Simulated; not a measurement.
# ZrSe3: a Se vacancy

Aim: put a Se vacancy into a supercell of ZrSe3 (P2_1/m host), relax it, and see where its spin, its levels and any extra charge sit.

Program: an electronic-structure code. Level of theory: DFT PBE, scalar-relativistic, plane waves, PAW. These are calculated values, not measurements.

**1. Starting point**

It takes space group P2_1/m (No. 11, monoclinic). The conventional cell has a = 5.411 Å, b = 3.749 Å, c = 9.444 Å, α = 90.00°, β = 97.48°, γ = 90.00°. Around Zr (site symmetry m) lie 8 Se at 2.72 to 2.87 Å. Se (site symmetry m) is surrounded by 4 Zr at 2.72 to 2.87 Å. Se (site symmetry m) has 1 Se at 2.34 Å and 2 Zr at 2.73 Å in its first shell of neighbours. Se (site symmetry m) is surrounded by 1 Se at 2.34 Å and 2 Zr at 2.74 Å.

Coordinates:

```cif
data_structure
_symmetry_space_group_name_H-M 'P 1'
_symmetry_Int_Tables_number 1
_cell_length_a 10.9186
_cell_length_b 12.0758
_cell_length_c 13.1653
_cell_angle_alpha 105.974
_cell_angle_beta 96.850
_cell_angle_gamma 110.353
_cell_volume 1519.48
loop_
_atom_site_label
_atom_site_type_symbol
_atom_site_fract_x
_atom_site_fract_y
_atom_site_fract_z
_atom_site_occupancy
Zr1 Zr 0.66325 0.31925 0.13375 1
Zr2 Zr 0.16325 0.81925 0.13375 1
Zr3 Zr 0.91325 0.56925 0.38375 1
Zr4 Zr 0.41325 0.06925 0.38375 1
Zr5 Zr 0.16325 0.81925 0.63375 1
Zr6 Zr 0.66325 0.31925 0.63375 1
Zr7 Zr 0.41325 0.06925 0.88375 1
Zr8 Zr 0.91325 0.56925 0.88375 1
Zr9 Zr 0.83675 0.18075 0.36625 1
Zr10 Zr 0.33675 0.68075 0.36625 1
Zr11 Zr 0.08675 0.43075 0.61625 1
Zr12 Zr 0.58675 0.93075 0.61625 1
Zr13 Zr 0.33675 0.68075 0.86625 1
Zr14 Zr 0.83675 0.18075 0.86625 1
Zr15 Zr 0.58675 0.93075 0.11625 1
Zr16 Zr 0.08675 0.43075 0.11625 1
Se1 Se 0.59500 0.14900 0.25300 1
Se2 Se 0.09500 0.64900 0.25300 1
Se3 Se 0.84500 0.39900 0.50300 1
Se4 Se 0.34500 0.89900 0.50300 1
Se5 Se 0.09500 0.64900 0.75300 1
Se6 Se 0.59500 0.14900 0.75300 1
Se7 Se 0.34500 0.89900 0.00300 1
Se8 Se 0.84500 0.39900 0.00300 1
Se9 Se 0.90500 0.35100 0.24700 1
Se10 Se 0.40500 0.85100 0.24700 1
Se11 Se 0.15500 0.60100 0.49700 1
Se12 Se 0.65500 0.10100 0.49700 1
Se13 Se 0.40500 0.85100 0.74700 1
Se14 Se 0.90500 0.35100 0.74700 1
Se15 Se 0.65500 0.10100 0.99700 1
Se16 Se 0.15500 0.60100 0.99700 1
Se17 Se 0.86150 0.03550 0.17650 1
Se18 Se 0.36150 0.53550 0.17650 1
Se19 Se 0.11150 0.28550 0.42650 1
Se20 Se 0.61150 0.78550 0.42650 1
Se21 Se 0.36150 0.53550 0.67650 1
Se22 Se 0.86150 0.03550 0.67650 1
Se23 Se 0.61150 0.78550 0.92650 1
Se24 Se 0.11150 0.28550 0.92650 1
Se25 Se 0.63850 0.46450 0.32350 1
Se26 Se 0.13850 0.96450 0.32350 1
Se27 Se 0.88850 0.71450 0.57350 1
Se28 Se 0.38850 0.21450 0.57350 1
Se29 Se 0.13850 0.96450 0.82350 1
Se30 Se 0.63850 0.46450 0.82350 1
Se31 Se 0.38850 0.21450 0.07350 1
Se32 Se 0.88850 0.71450 0.07350 1
Se33 Se 0.75600 0.92500 0.28450 1
Se34 Se 0.25600 0.42500 0.28450 1
Se35 Se 0.00600 0.17500 0.53450 1
Se36 Se 0.50600 0.67500 0.53450 1
Se37 Se 0.25600 0.42500 0.78450 1
Se38 Se 0.75600 0.92500 0.78450 1
Se39 Se 0.50600 0.67500 0.03450 1
Se40 Se 0.00600 0.17500 0.03450 1
Se41 Se 0.74400 0.57500 0.21550 1
Se42 Se 0.24400 0.07500 0.21550 1
Se43 Se 0.99400 0.82500 0.46550 1
Se44 Se 0.49400 0.32500 0.46550 1
Se45 Se 0.24400 0.07500 0.71550 1
Se46 Se 0.74400 0.57500 0.71550 1
Se47 Se 0.49400 0.32500 0.96550 1
Se48 Se 0.99400 0.82500 0.96550 1
```

The runs take a perfect supercell of 64 atoms; the defect goes to fractional position (0.595, 0.149, 0.253).

**2. The perfect supercell**

File input.yaml:

```yaml
crystal:
  lattice:
    - [-4.181479, 3.7488, -9.363635]
    - [-6.640321, 3.7488, 9.363635]
    - [10.8218, 7.4976, 0.0]
  atoms:
    - { symbol: Zr, position: [0.66325, 0.31925, 0.13375] }
    - { symbol: Zr, position: [0.16325, 0.81925, 0.13375] }
    - { symbol: Zr, position: [0.91325, 0.56925, 0.38375] }
    - { symbol: Zr, position: [0.41325, 0.06925, 0.38375] }
    - { symbol: Zr, position: [0.16325, 0.81925, 0.63375] }
    - { symbol: Zr, position: [0.66325, 0.31925, 0.63375] }
    - { symbol: Zr, position: [0.41325, 0.06925, 0.88375] }
    - { symbol: Zr, position: [0.91325, 0.56925, 0.88375] }
    - { symbol: Zr, position: [0.83675, 0.18075, 0.36625] }
    - { symbol: Zr, position: [0.33675, 0.68075, 0.36625] }
    - { symbol: Zr, position: [0.08675, 0.43075, 0.61625] }
    - { symbol: Zr, position: [0.58675, 0.93075, 0.61625] }
    - { symbol: Zr, position: [0.33675, 0.68075, 0.86625] }
    - { symbol: Zr, position: [0.83675, 0.18075, 0.86625] }
    - { symbol: Zr, position: [0.58675, 0.93075, 0.11625] }
    - { symbol: Zr, position: [0.08675, 0.43075, 0.11625] }
    - { symbol: Se, position: [0.595, 0.149, 0.253] }
    - { symbol: Se, position: [0.095, 0.649, 0.253] }
    - { symbol: Se, position: [0.845, 0.399, 0.503] }
    - { symbol: Se, position: [0.345, 0.899, 0.503] }
    - { symbol: Se, position: [0.095, 0.649, 0.753] }
    - { symbol: Se, position: [0.595, 0.149, 0.753] }
    - { symbol: Se, position: [0.345, 0.899, 0.003] }
    - { symbol: Se, position: [0.845, 0.399, 0.003] }
    - { symbol: Se, position: [0.905, 0.351, 0.247] }
    - { symbol: Se, position: [0.405, 0.851, 0.247] }
    - { symbol: Se, position: [0.155, 0.601, 0.497] }
    - { symbol: Se, position: [0.655, 0.101, 0.497] }
    - { symbol: Se, position: [0.405, 0.851, 0.747] }
    - { symbol: Se, position: [0.905, 0.351, 0.747] }
    - { symbol: Se, position: [0.655, 0.101, 0.997] }
    - { symbol: Se, position: [0.155, 0.601, 0.997] }
    - { symbol: Se, position: [0.8615, 0.0355, 0.1765] }
    - { symbol: Se, position: [0.3615, 0.5355, 0.1765] }
    - { symbol: Se, position: [0.1115, 0.2855, 0.4265] }
    - { symbol: Se, position: [0.6115, 0.7855, 0.4265] }
    - { symbol: Se, position: [0.3615, 0.5355, 0.6765] }
    - { symbol: Se, position: [0.8615, 0.0355, 0.6765] }
    - { symbol: Se, position: [0.6115, 0.7855, 0.9265] }
    - { symbol: Se, position: [0.1115, 0.2855, 0.9265] }
    - { symbol: Se, position: [0.6385, 0.4645, 0.3235] }
    - { symbol: Se, position: [0.1385, 0.9645, 0.3235] }
    - { symbol: Se, position: [0.8885, 0.7145, 0.5735] }
    - { symbol: Se, position: [0.3885, 0.2145, 0.5735] }
    - { symbol: Se, position: [0.1385, 0.9645, 0.8235] }
    - { symbol: Se, position: [0.6385, 0.4645, 0.8235] }
    - { symbol: Se, position: [0.3885, 0.2145, 0.0735] }
    - { symbol: Se, position: [0.8885, 0.7145, 0.0735] }
    - { symbol: Se, position: [0.756, 0.925, 0.2845] }
    - { symbol: Se, position: [0.256, 0.425, 0.2845] }
    - { symbol: Se, position: [0.006, 0.175, 0.5345] }
    - { symbol: Se, position: [0.506, 0.675, 0.5345] }
    - { symbol: Se, position: [0.256, 0.425, 0.7845] }
    - { symbol: Se, position: [0.756, 0.925, 0.7845] }
    - { symbol: Se, position: [0.506, 0.675, 0.0345] }
    - { symbol: Se, position: [0.006, 0.175, 0.0345] }
    - { symbol: Se, position: [0.744, 0.575, 0.2155] }
    - { symbol: Se, position: [0.244, 0.075, 0.2155] }
    - { symbol: Se, position: [0.994, 0.825, 0.4655] }
    - { symbol: Se, position: [0.494, 0.325, 0.4655] }
    - { symbol: Se, position: [0.244, 0.075, 0.7155] }
    - { symbol: Se, position: [0.744, 0.575, 0.7155] }
    - { symbol: Se, position: [0.494, 0.325, 0.9655] }
    - { symbol: Se, position: [0.994, 0.825, 0.9655] }
basis:
  ecutwfc: 420
  fft_grid_basis: typed
kpoints:
  mp_grid: { grid: [1, 1, 1] }
hamiltonian:
  xc: pbe
  pseudopotentials: { kind: paw }
scf:
  occupations: { method: gaussian, width: 0.05 }
output:
  forces: true
  stress: false
  eigenvalues: true
  bader: false
  write_density: true
  volumetric_format: npy
```

Launch:

```
$ dft run input.yaml --threads 8 --pin off --max-ram 16384MiB --backend cpu --events-out ev --progress --plain --runs-dir out
```

The program printed (excerpt; [...] marks lines left out):

```text
Warning: RAYON_NUM_THREADS=8 ignored (pool sized by the plan → 8); use --threads N
[...]
Pseudopotentials: kind: paw
Pseudopotential: Zr, paw, valence charge 12, recommended cutoff 420 eV (normal), Zr.paw
Pseudopotential: Se, paw, valence charge 16, recommended cutoff 420 eV (normal), Se.paw
Functional definition: PBE
[...]
Crystal: 64 atoms, lattice volume = 1519.484 Å³
Basis set: ecut = 420 eV, 29655 PW (Γ), exchange–correlation on 150×162×180 points (8 copies of the dense FFT grid, shifted against one another)
Bands: 576, of which v1, the nominal top of the filled ones, is band 480 counted from 1 (479 counted from 0)
Symmetry: 16 space group operations
[...]
SCF converged after 9 iterations
Free energy (F): -329524.357974 eV
[...]
E sigma→0 (E₀):  -329524.357974 eV
Entropy (-TS):   -0.000000 eV (-0.000 meV/atom)
Fermi energy:    9.795309 eV
[...]
--- Forces (eV/Å), atoms counted from 1 ---
  atom   1  Zr     0.01591445     0.00437085     0.16334513
  atom   2  Zr     0.01591445     0.00437085     0.16334513
  atom   3  Zr     0.01591445     0.00437085     0.16334513
  atom   4  Zr     0.01591445     0.00437085     0.16334513
  atom   5  Zr     0.01591445     0.00437085     0.16334513
  atom   6  Zr     0.01591445     0.00437085     0.16334513
  atom   7  Zr     0.01591445     0.00437085     0.16334513
  atom   8  Zr     0.01591445     0.00437085     0.16334513
[...]
--- Band table (eV) ---
[...]
```

Wall time 12 s (8 threads of Arm Neoverse V2, shared host); peak memory 2.5 GiB.

**3. Relaxing the defect cell**

Atoms within 3.2 Å of the site are nudged at random by about 0.03 Å, and the nearest get small starting moments, so that symmetry and spin can break.

Edit input.yaml of step 2 so:

```diff
@@ -6,6 +6,6 @@
   atoms:
-    - { symbol: Zr, position: [0.66325, 0.31925, 0.13375] }
+    - { symbol: Zr, position: [0.6623229848, 0.3161875155, 0.1314344501], spin: 0.5 }
     - { symbol: Zr, position: [0.16325, 0.81925, 0.13375] }
     - { symbol: Zr, position: [0.91325, 0.56925, 0.38375] }
-    - { symbol: Zr, position: [0.41325, 0.06925, 0.38375] }
+    - { symbol: Zr, position: [0.4130543787, 0.0703830521, 0.3826468037], spin: 0.5 }
     - { symbol: Zr, position: [0.16325, 0.81925, 0.63375] }
@@ -14,3 +14,3 @@
     - { symbol: Zr, position: [0.91325, 0.56925, 0.88375] }
-    - { symbol: Zr, position: [0.83675, 0.18075, 0.36625] }
+    - { symbol: Zr, position: [0.8352369044, 0.1823536699, 0.3678117752], spin: 0.5 }
     - { symbol: Zr, position: [0.33675, 0.68075, 0.36625] }
@@ -20,5 +20,4 @@
     - { symbol: Zr, position: [0.83675, 0.18075, 0.86625] }
-    - { symbol: Zr, position: [0.58675, 0.93075, 0.11625] }
+    - { symbol: Zr, position: [0.5836510139, 0.9335283432, 0.1133204773], spin: 0.5 }
     - { symbol: Zr, position: [0.08675, 0.43075, 0.11625] }
-    - { symbol: Se, position: [0.595, 0.149, 0.253] }
     - { symbol: Se, position: [0.095, 0.649, 0.253] }
@@ -70,2 +69,4 @@
     - { symbol: Se, position: [0.994, 0.825, 0.9655] }
+magnetization:
+  spin_polarized: true
 basis:
@@ -83,5 +84,10 @@
   stress: false
-  eigenvalues: true
+  eigenvalues: false
   bader: false
-  write_density: true
+  write_density: false
   volumetric_format: npy
+  populations: true
+relax:
+  adjacent_minimum: "off"
+  max_steps: 30
+  f_tol: 0.05
```

Launch:

```
$ dft run input.yaml --threads 8 --pin off --max-ram 16384MiB --backend cpu --events-out ev --progress --plain --runs-dir out
```

The program printed:

```text
settings of this run that can trade accuracy for cost: output.eigenvalues: false. Do not mix this run's numbers with those of runs without the same settings; the input reference describes each key
Warning: RAYON_NUM_THREADS=8 ignored (pool sized by the plan → 8); use --threads N
Engine: dft, aarch64-unknown-linux-gnu
[... 4 set-up lines as earlier in the session ...]
  parameter kappa = 0.804
  parameter beta = 0.06672455060314922
  exchange = pbe_x(kappa = kappa, mu = beta*pi^2/3)
  correlation = pbe_c(beta = beta)
Crystal: 63 atoms, lattice volume = 1519.484 Å³
Basis set: ecut = 420 eV, 29655 PW (Γ), exchange–correlation on 150×162×180 points (8 copies of the dense FFT grid, shifted against one another)
Bands: 568, of which v1, the nominal top of the filled ones, is band 472 counted from 1 (471 counted from 0)
Symmetry: 1 space group operations
Space group: P1 (ITA 1), of the structure as read, at distance tolerance 1.1e-4 Å
Magnetic group: BNS 1.1 (UNI 1), of the structure as read, at distance tolerance 1.1e-4 Å
k-points: 1
Non-local potential: Zr, projectors of the file, l = 0: 3, l = 1: 2, l = 2: 2, l = 3: 2
Non-local potential: Se, projectors of the file, l = 0: 2, l = 1: 2, l = 2: 3, l = 3: 1
PAW form: soft (Blöchl's): semilocal exchange-correlation on the pseudo side does not see the compensation charge
PAW one-centre angular grid: Zr, 590 points (default); XC on 64 Gauss nodes
PAW one-centre angular grid: Se, 590 points (default); XC on 64 Gauss nodes
Initial density: superposition of atomic densities (chi_scale 0.1, normalization cell, long waves kept (reshape's long-wave potential 0.51 eV rms))
Starting moments: Σ|m| = 2 μB on 4 of 63 sites
Initial wavefunctions: pseudopotential atomic-orbital guess
Functional: x = pbe(κ = 0.804, μ = 0.2195149727645171), c = pbe(β = 0.06672455060314922)
SCF iter   1: F=—  HF=-324116.894315 eV  |F-HF|=—  |Δ(HF+E_count)|=         —  Δρ=4.00e-2 (↑3.92e-2 ↓4.00e-2)  dr2=5.69e2  dr2_m=4.52e-2  M=0.149 μB ∫|m|=1.641 μB  β_m=0.30  ethr=3.10e-3  ⟨swp⟩=6.0  Hψ=4087  notcnv=0  defer=4
Mixer restart at iter 1: flushing history
preconditioner: auto → Resta (q_TF=auto, 2.520 Å⁻¹)  ε∞=5.9  [insulator: Δε(μ)=0.100 eV  Ē_g=7.973 eV  σ=0.050 eV  W_gap=0.84  n_scr=410 (ndim 8)  ℏωp=17.7 eV  f_vac=0.036  D(μ)=9.03/eV (n_scr^D=28)  ε∞_Penn≈5.9]
spin=Collinear: Resta preconditioning applied to the charge; magnetization (m = ρ↑ − ρ↓) channel mixes plain (no charge-response kernel on spin).
SCF iter   2: F=—  HF=-324063.589583 eV  |F-HF|=—  |Δ(HF+E_count)|=    5.33e1  Δρ=1.72e-2 (↑1.63e-2 ↓1.72e-2)  dr2=6.12e1  dr2_m=3.67e-2  M=0.000 μB ∫|m|=1.300 μB  β_m=0.35  ethr=3.10e-3  ⟨swp⟩=3.0  Hψ=1593  notcnv=0  defer=172
SCF iter   3: F=—  HF=-324054.858176 eV  |F-HF|=—  |Δ(HF+E_count)|=    8.73e0  Δρ=1.06e-2 (↑1.04e-2 ↓1.06e-2)  dr2=1.15e1  dr2_m=1.84e-2  M=0.001 μB ∫|m|=1.062 μB  β_m=0.51  ethr=3.10e-3  ⟨swp⟩=2.0  Hψ=1373  notcnv=0  defer=176
SCF iter   4: F=—  HF=-324052.441107 eV  |F-HF|=—  |Δ(HF+E_count)|=    2.42e0  Δρ=4.30e-3 (↑4.30e-3 ↓3.99e-3)  dr2=2.19e0  dr2_m=3.51e-3  M=0.024 μB ∫|m|=0.698 μB  β_m=0.76  ethr=1.22e-3  ⟨swp⟩=2.0  Hψ=1490  notcnv=0  defer=176
SCF iter   5: F=—  HF=-324052.583635 eV  |F-HF|=—  |Δ(HF+E_count)|=   1.43e-1  Δρ=2.40e-3 (↑2.09e-3 ↓2.40e-3)  dr2=2.13e0  dr2_m=1.39e-3  M=0.000 μB ∫|m|=0.357 μB  β_m=0.63  ethr=2.32e-4  ⟨swp⟩=3.0  Hψ=1686  notcnv=0  defer=176
SCF iter   6: F=—  HF=-324052.434253 eV  |F-HF|=—  |Δ(HF+E_count)|=   1.49e-1  Δρ=1.24e-3 (↑1.13e-3 ↓1.24e-3)  dr2=5.37e-1  dr2_m=5.12e-4  M=0.001 μB ∫|m|=0.361 μB  β_m=0.81  ethr=2.26e-4  ⟨swp⟩=2.0  Hψ=1238  notcnv=0  defer=176
SCF iter   7: F=—  HF=-324052.408644 eV  |F-HF|=—  |Δ(HF+E_count)|=         —  Δρ=3.67e-4 (↑3.67e-4 ↓3.06e-4)  dr2=3.05e-2  dr2_m=1.35e-4  M=0.014 μB ∫|m|=0.397 μB  β_m=0.81  ethr=5.68e-5  ⟨swp⟩=2.0  Hψ=1154  notcnv=0  defer=176
[... 149 lines left out ...]
    - { symbol: Se, position: [0.6345147201804772, 0.4602236609127649, 0.318608402869669] }
    - { symbol: Se, position: [0.1290190946677548, 0.9638066584976723, 0.3238539670588235] }
    - { symbol: Se, position: [0.8813928112652469, 0.7162079086994018, 0.5739873872071555] }
    - { symbol: Se, position: [0.38498379884612005, 0.21891986269083685, 0.5788136579069867] }
    - { symbol: Se, position: [0.13438493632100396, 0.9690455424700778, 0.8272900275267516] }
    - { symbol: Se, position: [0.6355720393723571, 0.46780827907508593, 0.8242908937079976] }
    - { symbol: Se, position: [0.39511969762964105, 0.2194879982056897, 0.07939136780977941] }
    - { symbol: Se, position: [0.8838451548709588, 0.7171046485255422, 0.07317060354193107] }
    - { symbol: Se, position: [0.7474292147375676, 0.926315257727827, 0.28718957836157966] }
    - { symbol: Se, position: [0.24884003856428832, 0.42426080849363035, 0.28832242826329124] }
    - { symbol: Se, position: [0.006406005853297661, 0.17429182253874598, 0.5418434080932107] }
    - { symbol: Se, position: [0.5004531016456187, 0.673912379941485, 0.5368144263640215] }
    - { symbol: Se, position: [0.2511545157543864, 0.42320016245479847, 0.7869355727242792] }
    - { symbol: Se, position: [0.7474829157230808, 0.923165942102252, 0.7872021803490628] }
    - { symbol: Se, position: [0.49799447845687367, 0.6658888745427199, 0.033564291511801056] }
    - { symbol: Se, position: [0.0014523253761913046, 0.1729097897742567, 0.03641906740866596] }
    - { symbol: Se, position: [0.7527082286409427, 0.5834682285185663, 0.21245811469096365] }
    - { symbol: Se, position: [0.2620120362734285, 0.07852870547430597, 0.21726218989129667] }
    - { symbol: Se, position: [1.0011847132044838, 0.8291339001939846, 0.4624794959680311] }
    - { symbol: Se, position: [0.49987349616493587, 0.31622649342592346, 0.4553404884129618] }
    - { symbol: Se, position: [0.24949306309696875, 0.0776466827203226, 0.711477635522381] }
    - { symbol: Se, position: [0.7492976652646477, 0.5772788037487437, 0.708842370240938] }
    - { symbol: Se, position: [0.49668669151208983, 0.32805305057510664, 0.9582680621579244] }
    - { symbol: Se, position: [1.0028485141884953, 0.8304991033493548, 0.9618142385309796] }
--- Löwdin populations: 63 sites ---
  site symbol       q [e]    m [muB]
     0     Zr     11.3129     0.0000
     1     Zr     11.3414     0.0000
     2     Zr     11.3427     0.0000
     3     Zr     11.3118    -0.0000
     4     Zr     11.3477     0.0000
     5     Zr     11.3434     0.0000
     6     Zr     11.3412    -0.0000
     7     Zr     11.3462     0.0000
     8     Zr     11.3343     0.0000
     9     Zr     11.3468    -0.0000
    10     Zr     11.3562    -0.0000
    11     Zr     11.3463    -0.0000
    12     Zr     11.3573    -0.0000
    13     Zr     11.3451    -0.0000
    14     Zr     11.3353     0.0000
    15     Zr     11.3447    -0.0000
    16     Se     16.3298     0.0000
    17     Se     16.3094     0.0000
    18     Se     16.2983     0.0000
    19     Se     16.3012     0.0000
    20     Se     16.3307     0.0000
    21     Se     16.3086    -0.0000
    22     Se     16.3003     0.0000
    23     Se     16.3665    -0.0000
    24     Se     16.3657    -0.0000
    25     Se     16.3312    -0.0000
    26     Se     16.3663    -0.0000
    27     Se     16.3306    -0.0000
    28     Se     16.3326     0.0000
    29     Se     16.3683    -0.0000
    30     Se     16.3308    -0.0000
    31     Se     16.0762    -0.0000
    32     Se     16.0828    -0.0000
    33     Se     16.0516     0.0000
    34     Se     16.0860     0.0000
    35     Se     16.0651     0.0000
    36     Se     16.0828    -0.0000
    37     Se     16.0527    -0.0000
    38     Se     16.0761    -0.0000
    39     Se     16.1230     0.0000
    40     Se     16.1215    -0.0000
    41     Se     16.1122    -0.0000
    42     Se     16.1144     0.0000
    43     Se     16.1112     0.0000
    44     Se     16.1047    -0.0000
    45     Se     16.1212    -0.0000
    46     Se     16.1097     0.0000
    47     Se     16.0782    -0.0000
    48     Se     16.0724    -0.0000
    49     Se     16.0498     0.0000
    50     Se     16.0740    -0.0000
    51     Se     16.0574     0.0000
    52     Se     16.0737    -0.0000
    53     Se     16.0494     0.0000
    54     Se     16.0845     0.0000
    55     Se     16.1063     0.0000
    56     Se     16.1265    -0.0000
    57     Se     16.0996    -0.0000
    58     Se     16.1240     0.0000
    59     Se     16.1001     0.0000
    60     Se     16.1008    -0.0000
    61     Se     16.1092    -0.0000
    62     Se     16.1012     0.0000
  spilling = 0.002837 (of n_electrons = 944.000000)
settings of this run that can trade accuracy for cost: output.eigenvalues: false. Do not mix this run's numbers with those of runs without the same settings; the input reference describes each key
```

Run time: 2.7 min. Hardware: 8 threads of Arm Neoverse V2, shared host; peak memory 4.2 GiB.

```csv
step,energy from step 1 (eV),largest force component (eV/Å)
1,0.000,0.992
2,-0.734,0.868
3,-1.005,0.636
4,-1.161,0.139
5,-1.182,0.042
```

(Continued in part 2 of 3.)
